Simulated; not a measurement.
# AgCl: what changed settings do

Aim: change settings of a sound input for AgCl at random, sound and unsound, see how each run ends, and step back from each failure until it runs.

Method: DFT PBE, scalar-relativistic, plane waves, PAW for the reference; the trials change it, as their inputs show.

4 further runs of the same task are left out: 1 for a known fault of the program, 3 set aside as unsound or not needed.

## Step 1: The system as given

Symmetry: Fm-3m, No. 225, cubic system. Conventional cell: a = 5.545 Å, b = 5.545 Å, c = 5.545 Å, α = 90.00°, β = 90.00°, γ = 90.00°. Ag (site symmetry m-3m) has 6 Cl at 2.77 Å as nearest neighbours. Cl (site symmetry m-3m) is surrounded by 6 Ag at 2.77 Å.

As a file:

```
Ag Cl
1.0
     0.00000    2.77266    2.77266
     2.77266    0.00000    2.77266
     2.77266    2.77266    0.00000
Ag Cl
1 1
Direct
  0.00000 0.00000 0.00000
  0.50000 0.50000 0.50000
```

Source of the structure: the Materials Project (structure only). It is taken as it stands there.

## Step 2: The reference input

input.yaml reads:

```yaml
crystal:
  lattice:
    - [0.0, 2.7726629968, 2.7726629968]
    - [2.7726629968, 0.0, 2.7726629968]
    - [2.7726629968, 2.7726629968, 0.0]
  atoms:
    - { symbol: Ag, position: [0.0, 0.0, 0.0] }
    - { symbol: Cl, position: [0.5, 0.5, 0.5] }
basis:
  ecutwfc: 420
kpoints:
  mp_grid: { grid: [4, 4, 4] }
hamiltonian:
  xc: pbe
scf:
  occupations: { method: gaussian, width: 0.1 }
output:
  forces: true
  stress: true
  eigenvalues: true
```

Its results, from an earlier run: -4335.4393 eV/atom at zero smearing, pressure 1.80 GPa, largest force 0.000 eV/Å, gap on the mesh 0.91 eV, in 6 SCF cycles and 2.2 s.

The inputs are trials, many of them unsound on purpose. Their numbers show the effect of the settings and aren't properties of the material. Energies are extrapolated to zero smearing. Many trials also carry a cap on SCF cycles, which stays when other changes are undone.

## Step 3: Trial 1

Edit input.yaml of step 2 so:

```diff
@@ -8,2 +8,3 @@
     - { symbol: Cl, position: [0.5, 0.5, 0.5] }
+total_charge: -0.5
 basis:
@@ -13,5 +14,6 @@
 hamiltonian:
-  xc: pbe
+  xc: lda
 scf:
   occupations: { method: gaussian, width: 0.1 }
+  n_extra_bands: 20
 output:
@@ -20 +22,2 @@
   eigenvalues: true
+  dos: {}
```

The run is started by

```sh
$ dft run input.yaml --threads 1 --pin off --max-ram 1331MiB --backend cpu --events-out ev --progress --plain --runs-dir out
```

Standard output (excerpt; [...] marks lines left out):

```text
Warning: RAYON_NUM_THREADS=1 ignored (pool sized by the plan → 1); use --threads N
scf.n_extra_bands = 20 over 14 filled bands (N_el = 26.5): the run solves 34 bands
[...]
Pseudopotentials: kind: paw
Pseudopotential: Ag, paw, valence charge 19, recommended cutoff 420 eV (normal), Ag.paw
Pseudopotential: Cl, paw, valence charge 7, recommended cutoff 420 eV (normal), Cl.paw
Functional definition: SPW92
[...]
Crystal: 2 atoms, lattice volume = 42.631 Å³
Basis set: ecut = 420 eV, 869 PW (Γ)
Bands: 34, of which v1, the nominal top of the filled ones, is band 13 counted from 1 (12 counted from 0)
Symmetry: 48 space group operations
Space group: Fm-3m (ITA 225), of the structure as read, at distance tolerance 3.5e-5 Å
k-points: 8 of 64
[...]
SCF iter   1: F=—  HF=-8499.398399 eV  |F-HF|=—  |Δ(HF+E_count)|=         —  Δρ=1.22e-1  dr2=6.48e0  ethr=1.77e-3  ⟨swp⟩=5.0  Hψ=1225  notcnv=0  defer=41
[...]
SCF iter   8: F=-8497.677484 eV  HF=-8497.677484 eV  |F-HF|=5.26e-9  |Δ(HF+E_count)|=   2.00e-8  Δρ=3.50e-6  dr2=6.31e-9  ethr=3.09e-10  ⟨swp⟩=2.5  Hψ=615  notcnv=0
[...]
SCF converged after 8 iterations
Free energy (F): -8497.677484 eV
[...]
E sigma→0 (E₀):  -8497.675073 eV
Entropy (-TS):   -0.004821 eV (-2.410 meV/atom)
Fermi energy:    10.946308 eV
[...]
--- Forces (eV/Å), atoms counted from 1 ---
  atom   1  Ag    -0.00000000     0.00000000    -0.00000000
  atom   2  Cl     0.00000000    -0.00000000    -0.00000000
[...]
--- Stress (GPa, compression-positive) ---
        1.388631       0.000000      -0.000000
       -0.000000       1.388631       0.000000
       -0.000000       0.000000       1.388631
  P = ⅓ Tr σ = 1.3886 GPa (13.886 kbar)
--- Band table (eV; the first three rows and the last of 8) ---
[...]
```

It took 3.3 s on 1 thread of an x86-64 CPU, shared host; peak memory 0.29 GiB.

The run converges in 8 SCF iterations on 8 irreducible k-points: pressure 1.39 GPa (with the neutralising background of the charged cell), no gap on the mesh.

## Step 4: Trial 2

Edit input.yaml of step 2 so:

```diff
@@ -15,3 +15,5 @@
 scf:
-  occupations: { method: gaussian, width: 0.1 }
+  occupations: { method: tetrahedron }
+  algorithm: density_mixing
+  max_iter: 100
 output:
```

The run is started by

```sh
$ dft run input.yaml --threads 1 --pin off --max-ram 1331MiB --backend cpu --events-out ev --progress --plain --runs-dir out
```

Standard output (excerpt; [...] marks lines left out):

```text
Warning: output.forces, output.stress, relax.cell or npt_langevin: where a Kohn–Sham band that disperses or a degenerate level is filled in part under the method tetrahedron, the forces or the stress that this run publishes need not agree with its energy (scf.occupations.method in the [...]
Warning: RAYON_NUM_THREADS=1 ignored (pool sized by the plan → 1); use --threads N
band count auto-derived: 18 (N_el = 26.0; filled up to band 13; 17 by the electrons, moments and atoms)
[...]
Pseudopotentials: kind: paw
Pseudopotential: Ag, paw, valence charge 19, recommended cutoff 420 eV (normal), Ag.paw
Pseudopotential: Cl, paw, valence charge 7, recommended cutoff 420 eV (normal), Cl.paw
Functional definition: PBE
[...]
Crystal: 2 atoms, lattice volume = 42.631 Å³
Basis set: ecut = 420 eV, 869 PW (Γ), exchange–correlation on 54×54×54 points (8 copies of the dense FFT grid, shifted against one another)
Bands: 18, of which v1, the nominal top of the filled ones, is band 13 counted from 1 (12 counted from 0)
Symmetry: 48 space group operations
[...]
SCF iter   6: F=-8670.878534 eV  HF=-8670.878534 eV  |F-HF|=3.85e-9  |Δ(HF+E_count)|=   6.55e-8  Δρ=4.52e-6  dr2=7.25e-9  ethr=3.85e-10  ⟨swp⟩=5.1  Hψ=553  notcnv=0
[...]
SCF converged after 6 iterations
Stability not checked: this state was not tested for a lower state beside it, because cold or Methfessel-Paxton smearing, or corrected tetrahedra, fill the levels in a way that the test cannot read (fill_not_monotonic; see scf.lower_state_search)
Free energy (F): -8670.878534 eV
[...]
E sigma→0 (E₀):  -8670.878534 eV
Fermi energy:    8.119718 eV
[...]
--- Forces (eV/Å), atoms counted from 1 ---
  atom   1  Ag    -0.00000000     0.00000000     0.00000000
  atom   2  Cl     0.00000000     0.00000000    -0.00000000
[...]
--- Stress (GPa, compression-positive) ---
        1.799969      -0.000000      -0.000000
       -0.000000       1.799969      -0.000000
       -0.000000      -0.000000       1.799969
  P = ⅓ Tr σ = 1.8000 GPa (18.000 kbar)
--- Band table (eV; the first three rows and the last of 8) ---
  k-point 0: bands = ["-81.5837", "-45.1206", "-45.1206", "-45.1206", "-7.0253", "5.6704", "5.6704", "5.6704", "5.7119", "5.7119", "5.8030", "5.8030", "5.8030", "9.0275", "18.8136", "18.8136", "18.8136", "20.5017"]
[...]
```

Run time: 1.9 s. Hardware: 1 thread of an x86-64 CPU, shared host; peak memory 0.28 GiB.

The run converges in 6 SCF iterations on 8 irreducible k-points: the reference's energy to 0.01 meV per atom, pressure 1.80 GPa, gap between the k-points 0.91 eV. It warns that forces and stress under tetrahedra may miss the energy's slope.

## Step 5: Trial 3

Edit input.yaml of step 2 so:

```diff
@@ -9,5 +9,5 @@
 basis:
-  ecutwfc: 420
+  ecutwfc: 150
 kpoints:
-  mp_grid: { grid: [4, 4, 4] }
+  mp_grid: { kspacing: 0.51 }
 hamiltonian:
@@ -16,2 +16,7 @@
   occupations: { method: gaussian, width: 0.1 }
+  n_extra_bands: 20
+  mixing: { algorithm: broyden, beta: 0.28, preconditioner: local_kerker }
+  initial_density: { chi_scale: 0, normalization: atom }
+  max_iter: 80
+  convergence: { dr2_threshold: "1e-4 eV" }
 output:
```

The run is started by

```sh
$ dft run input.yaml --threads 1 --pin off --max-ram 1331MiB --backend cpu --events-out ev --progress --plain --runs-dir out
```

Standard output (excerpt; [...] marks lines left out):

```text
Warning: basis.ecutwfc = 150 eV is below the records' recommended 420 eV, and the density's cutoff is lower with it unless basis.ecutrho_ratio is high enough to keep the records' density cutoff: compare with a run at a higher cutoff
Warning: scf.convergence.dr2_threshold = 1e-4 eV is looser than this run's default, which is 1e-7 eV or tighter. The error in the forces grows as the threshold's square root, so leave the key out unless less accurate forces are enough
Warning: output.stress: scf.convergence.dr2_threshold = 1e-4 eV is looser than the 2e-10 eV advised for a printed stress (1e-10 eV for each atom of the cell: 2). What an SCF threshold leaves in a stress goes as its square root, and in the free energy as the threshold itself, and one [...]
Warning: RAYON_NUM_THREADS=1 ignored (pool sized by the plan → 1); use --threads N
scf.n_extra_bands = 20 over 13 filled bands (N_el = 26.0): the run solves 33 bands
[...]
Pseudopotentials: kind: paw
Pseudopotential: Ag, paw, valence charge 19, recommended cutoff 420 eV (normal), Ag.paw
Pseudopotential: Cl, paw, valence charge 7, recommended cutoff 420 eV (normal), Cl.paw
Functional definition: PBE
[...]
Crystal: 2 atoms, lattice volume = 42.631 Å³
Basis set: ecut = 150 eV, 169 PW (Γ), exchange–correlation on 32×32×32 points (8 copies of the dense FFT grid, shifted against one another)
Bands: 33, of which v1, the nominal top of the filled ones, is band 13 counted from 1 (12 counted from 0)
Symmetry: 48 space group operations
Space group: Fm-3m (ITA 225), of the structure as read, at distance tolerance 3.5e-5 Å
k-points: 8 of 64
[...]
SCF iter   1: F=—  HF=-8623.885797 eV  |F-HF|=—  |Δ(HF+E_count)|=         —  Δρ=3.70e-1  dr2=4.34e1  ethr=3.10e-3  ⟨swp⟩=4.5  Hψ=1093  notcnv=0  defer=24
[...]
SCF iter   9: F=-8606.061639 eV  HF=-8606.061625 eV  |F-HF|=1.35e-5  |Δ(HF+E_count)|=   1.97e-5  Δρ=6.40e-5  dr2=2.23e-6  ethr=7.88e-9  ⟨swp⟩=7.2  Hψ=1295  notcnv=0
[...]
SCF converged after 9 iterations
Stability not checked: this state was not tested for a lower state beside it, because the mixer in use, unlike msr1, does not test its closes by its own steps (another_mixer; see scf.mixing.algorithm and scf.lower_state_search)
Free energy (F): -8606.061639 eV
[...]
E sigma→0 (E₀):  -8606.061639 eV
Fermi energy:    8.364744 eV
[...]
--- Forces (eV/Å), atoms counted from 1 ---
  atom   1  Ag    -0.00000000     0.00000000     0.00000000
  atom   2  Cl     0.00000000    -0.00000000     0.00000000
[...]
--- Stress (GPa, compression-positive) ---
       -7.313513      -0.000000       0.000000
       -0.000000      -7.313513       0.000000
        0.000000       0.000000      -7.313513
  P = ⅓ Tr σ = -7.3135 GPa (-73.135 kbar)
--- Band table (eV; the first three rows and the last of 8) ---
[...]
```

Wall time 2 s (1 thread of an x86-64 CPU, shared host); peak memory 0.25 GiB.

The run converges in 9 SCF iterations on 8 irreducible k-points: energy 32.41 eV per atom above the reference, pressure -7.31 GPa, gap between the k-points 1.35 eV. It warns that the cutoff lies under the recommended one; that the SCF threshold is loose for the forces; that the typed SCF threshold is loose for the stress.

## Step 6: Trial 4

Edit input.yaml of step 2 so:

```diff
@@ -11,3 +11,3 @@
 kpoints:
-  mp_grid: { grid: [4, 4, 4] }
+  mp_grid: { grid: [-2, 2, 2] }
 hamiltonian:
@@ -15,3 +15,5 @@
 scf:
-  occupations: { method: gaussian, width: 0.1 }
+  occupations: { method: methfessel_paxton }
+  convergence: { dr2_threshold: "1e-7 eV" }
+  max_iter: 96
 output:
```

The run is started by

```sh
$ dft run input.yaml --threads 1 --pin off --max-ram 1331MiB --backend cpu --events-out ev --progress --plain --runs-dir out
```

Standard output:

```text
Error: YAML parse error: error: line 12 column 21: invalid u32
  --> <input>:12:21
   |
10 |   ecutwfc: 420
11 | kpoints:
12 |   mp_grid: { grid: [-2, 2, 2] }
   |                     ^ invalid u32
13 | hamiltonian:
14 |   xc: pbe
   |
```

Run time: 0.04 s. Hardware: 1 thread, shared host; peak memory 0.05 GiB.

The program refuses the input.

## Step 7: Trial 4, with the k-points set back

Edit input.yaml of step 6 so:

```diff
@@ -11,3 +11,3 @@
 kpoints:
-  mp_grid: { grid: [-2, 2, 2] }
+  mp_grid: { grid: [4, 4, 4] }
 hamiltonian:
```

The run is started by

```sh
$ dft run input.yaml --threads 1 --pin off --max-ram 1331MiB --backend cpu --events-out ev --progress --plain --runs-dir out
```

Standard output (excerpt; [...] marks lines left out):

```text
Warning: output.stress: scf.convergence.dr2_threshold = 1e-7 eV (the SCF's general default) is looser than the 2e-10 eV advised for a printed stress (1e-10 eV for each atom of the cell: 2). What an SCF threshold leaves in a stress goes as its square root, and in the free energy as the [...]
Warning: RAYON_NUM_THREADS=1 ignored (pool sized by the plan → 1); use --threads N
[...]
Pseudopotentials: kind: paw
Pseudopotential: Ag, paw, valence charge 19, recommended cutoff 420 eV (normal), Ag.paw
Pseudopotential: Cl, paw, valence charge 7, recommended cutoff 420 eV (normal), Cl.paw
Functional definition: PBE
[...]
Crystal: 2 atoms, lattice volume = 42.631 Å³
Basis set: ecut = 420 eV, 869 PW (Γ), exchange–correlation on 54×54×54 points (8 copies of the dense FFT grid, shifted against one another)
Bands: 17, of which v1, the nominal top of the filled ones, is band 13 counted from 1 (12 counted from 0)
Symmetry: 48 space group operations
Space group: Fm-3m (ITA 225), of the structure as read, at distance tolerance 3.5e-5 Å
k-points: 8 of 64
[...]
Stability not checked: this state was not tested for a lower state beside it, because cold or Methfessel-Paxton smearing, or corrected tetrahedra, fill the levels in a way that the test cannot read (fill_not_monotonic; see scf.lower_state_search)
Free energy (F): -8670.878534 eV
[...]
E sigma→0 (E₀):  -8670.878534 eV
Fermi energy:    8.585379 eV
Step filling:    the computed levels leave a gap of 0.9078 eV = 9.1 smearing widths at the electron count; against every level under it full and every level over it empty, smearing changes F+E_penalty+E_count by +2.65e-9 meV and its σ→0 estimate by -2.52e-8 meV
[...]
--- Forces (eV/Å), atoms counted from 1 ---
  atom   1  Ag    -0.00000000     0.00000000     0.00000000
  atom   2  Cl     0.00000000    -0.00000000     0.00000000
[...]
--- Stress (GPa, compression-positive) ---
        1.800020      -0.000000      -0.000000
       -0.000000       1.800020       0.000000
       -0.000000       0.000000       1.800020
  P = ⅓ Tr σ = 1.8000 GPa (18.000 kbar)
--- Band table (eV; the first three rows and the last of 8) ---
  k-point 0: bands = ["-81.5837", "-45.1207", "-45.1207", "-45.1207", "-7.0253", "5.6704", "5.6704", "5.6704", "5.7119", "5.7119", "5.8030", "5.8030", "5.8030", "9.0275", "18.8136", "18.8136", "18.8136"]
[...]
```

Run time: 1.9 s. Hardware: 1 thread of an x86-64 CPU, shared host; peak memory 0.29 GiB.

The run converges in 6 SCF iterations on 8 irreducible k-points: the reference's energy to 0.01 meV per atom, pressure 1.80 GPa, gap between the k-points 0.91 eV. It warns that the typed SCF threshold is loose for the stress.

## Step 8: Trial 5

Edit input.yaml of step 2 so:

```diff
@@ -9,3 +9,3 @@
 basis:
-  ecutwfc: 420
+  ecutwfc: 240
 kpoints:
```

The run is started by

```sh
$ dft run input.yaml --threads 1 --pin off --max-ram 1331MiB --backend cpu --events-out ev --progress --plain --runs-dir out
```

Standard output:

```text
Warning: basis.ecutwfc = 240 eV is below the records' recommended 420 eV, and the density's cutoff is lower with it unless basis.ecutrho_ratio is high enough to keep the records' density cutoff: compare with a run at a higher cutoff
Warning: RAYON_NUM_THREADS=1 ignored (pool sized by the plan → 1); use --threads N
Engine: dft, x86_64-unknown-linux-gnu
Pseudopotentials: kind: paw
Pseudopotential: Ag, paw, valence charge 19, recommended cutoff 420 eV (normal), Ag.paw
Pseudopotential: Cl, paw, valence charge 7, recommended cutoff 420 eV (normal), Cl.paw
Functional definition: PBE
  parameter kappa = 0.804
  parameter beta = 0.06672455060314922
  exchange = pbe_x(kappa = kappa, mu = beta*pi^2/3)
  correlation = pbe_c(beta = beta)
Crystal: 2 atoms, lattice volume = 42.631 Å³
Basis set: ecut = 240 eV, 339 PW (Γ), exchange–correlation on 40×40×40 points (8 copies of the dense FFT grid, shifted against one another)
Bands: 17, of which v1, the nominal top of the filled ones, is band 13 counted from 1 (12 counted from 0)
Symmetry: 48 space group operations
Space group: Fm-3m (ITA 225), of the structure as read, at distance tolerance 3.5e-5 Å
k-points: 8 of 64
Non-local potential: Ag, projectors of the file, l = 0: 3, l = 1: 2, l = 2: 2, l = 3: 1
Non-local potential: Cl, projectors of the file, l = 0: 2, l = 1: 2, l = 2: 2
PAW form: soft (Blöchl's): semilocal exchange-correlation on the pseudo side does not see the compensation charge
PAW one-centre angular grid: Ag, 590 points (default); XC on 64 Gauss nodes
PAW one-centre angular grid: Cl, 110 points (default); XC on 64 Gauss nodes
Initial density: superposition of atomic densities (neutral atoms: chi_scale 0, normalization atom), corrected by the library's trained network
Initial wavefunctions: pseudopotential atomic-orbital guess
Functional: x = pbe(κ = 0.804, μ = 0.2195149727645171), c = pbe(β = 0.06672455060314922)
SCF iter   1: F=—  HF=-8668.938132 eV  |F-HF|=—  |Δ(HF+E_count)|=         —  Δρ=3.32e-2  dr2=2.06e-1  ethr=1.77e-3  ⟨swp⟩=5.0  Hψ=604  notcnv=0
preconditioner: auto → none  [insulator: Δε(μ)=0.809 eV  Ē_g=10.914 eV  σ=0.100 eV  W_gap=1.00  n_scr=14 (ndim 8)  ℏωp=24.1 eV  f_vac=0.035  D(μ)=0.00/eV (n_scr^D=0)  ε∞_Penn≈5.9]
SCF iter   2: F=—  HF=-8668.866541 eV  |F-HF|=—  |Δ(HF+E_count)|=   7.16e-2  Δρ=1.10e-2  dr2=5.07e-2  ethr=7.91e-4  ⟨swp⟩=2.0  Hψ=336  notcnv=0
SCF iter   3: F=—  HF=-8668.856406 eV  |F-HF|=—  |Δ(HF+E_count)|=   1.01e-2  Δρ=5.68e-3  dr2=3.75e-3  ethr=1.95e-4  ⟨swp⟩=2.1  Hψ=212  notcnv=0
SCF iter   4: F=—  HF=-8668.857161 eV  |F-HF|=—  |Δ(HF+E_count)|=   7.55e-4  Δρ=1.26e-3  dr2=5.58e-4  ethr=1.44e-5  ⟨swp⟩=2.2  Hψ=274  notcnv=0
SCF iter   5: F=—  HF=-8668.857126 eV  |F-HF|=—  |Δ(HF+E_count)|=   3.51e-5  Δρ=2.51e-4  dr2=1.28e-5  ethr=2.15e-6  ⟨swp⟩=2.2  Hψ=197  notcnv=0
SCF iter   6: F=—  HF=-8668.857147 eV  |F-HF|=—  |Δ(HF+E_count)|=   2.07e-5  Δρ=2.48e-5  dr2=2.45e-7  ethr=4.91e-8  ⟨swp⟩=2.5  Hψ=235  notcnv=0
SCF iter   7: F=-8668.857147 eV  HF=-8668.857147 eV  |F-HF|=5.22e-10  |Δ(HF+E_count)|=   2.71e-8  Δρ=1.56e-6  dr2=7.64e-10  ethr=3.85e-10  ⟨swp⟩=5.0  Hψ=588  notcnv=0
SCF 1 converged in 7 iterations: F = -8668.857147 eV  dr2 = 7.64e-10
SCF converged after 7 iterations
Free energy (F): -8668.857147 eV
Harris-Foulkes:  -8668.857147 eV  (|F-HF|=5.22e-10)
Internal energy: -8668.857147 eV  (E = F + TS)
E sigma→0 (E₀):  -8668.857147 eV
Fermi energy:    8.542455 eV
--- Per-component energies (eV) ---
  E_band       = -364.756016
  E_kinetic    = 701.491375
  E_local      = -3204.000025  (includes V_loc(G=0)·N_el)
  E_nonlocal   = 102.867966
  E_hartree    = 1403.154492
  E_xc         = -292.555014
  E_vxc        = -357.539014  (∫ρ·V_xc dr)
  E_paw        = -4562.819467  (= ΣΔE_a)
  E_vpaw       = -413.890349  (= ΣTr[D̂ρ^β])
  E_aug_tail   = 0.003769  (compensation charges beyond the density's cutoff)
  E_ewald      = -2817.000242
  E_smearing   = -0.000000  (= −TS)
  E_closure    = -0.000000  (closes the sum)
  Σ components = -8668.857147   (vs F -8668.857147, Δ=0.00e0)
--- Forces (eV/Å), atoms counted from 1 ---
  atom   1  Ag    -0.00000000     0.00000000    -0.00000000
  atom   2  Cl     0.00000000    -0.00000000    -0.00000000
  max |Σ_I F_I| component: 4.67e-30 eV/Å
--- Stress (GPa, compression-positive) ---
        2.626467      -0.000000       0.000000
       -0.000000       2.626467       0.000000
        0.000000       0.000000       2.626467
  P = ⅓ Tr σ = 2.6265 GPa (26.265 kbar)
--- Band table (eV; the first three rows and the last of 8) ---
  k-point 0: bands = ["-82.3507", "-45.6853", "-45.6853", "-45.6853", "-7.0236", "5.5410", "5.5410", "5.5410", "5.6008", "5.6008", "5.8160", "5.8160", "5.8160", "9.0543", "18.8570", "18.8570", "18.8570"]
  k-point 1: bands = ["-82.3525", "-45.7019", "-45.6983", "-45.6983", "-6.8117", "3.9330", "4.3816", "4.3816", "5.6832", "5.6832", "6.0024", "7.2240", "7.2240", "11.0847", "15.9532", "17.3102", "17.3102"]
  k-point 2: bands = ["-82.3536", "-45.7274", "-45.7010", "-45.7010", "-6.5806", "2.8667", "3.8884", "3.8884", "5.8379", "5.8379", "6.1701", "8.0110", "8.0110", "12.3747", "14.6866", "15.7994", "15.7994"]
  k-point 7: bands = ["-82.3509", "-45.7055", "-45.6955", "-45.6955", "-6.5319", "3.8626", "4.1185", "4.1185", "5.9395", "6.0013", "6.0013", "6.0562", "6.8002", "12.3354", "16.0201", "16.0201", "16.1814"]
```

Wall time 1.8 s (1 thread of an x86-64 CPU, shared host); peak memory 0.27 GiB.

The run converges in 7 SCF iterations on 8 irreducible k-points: energy 1.01 eV per atom above the reference, pressure 2.63 GPa, gap between the k-points 1.04 eV. It warns that the cutoff lies under the recommended one.

(Continued in part 2 of 2.)
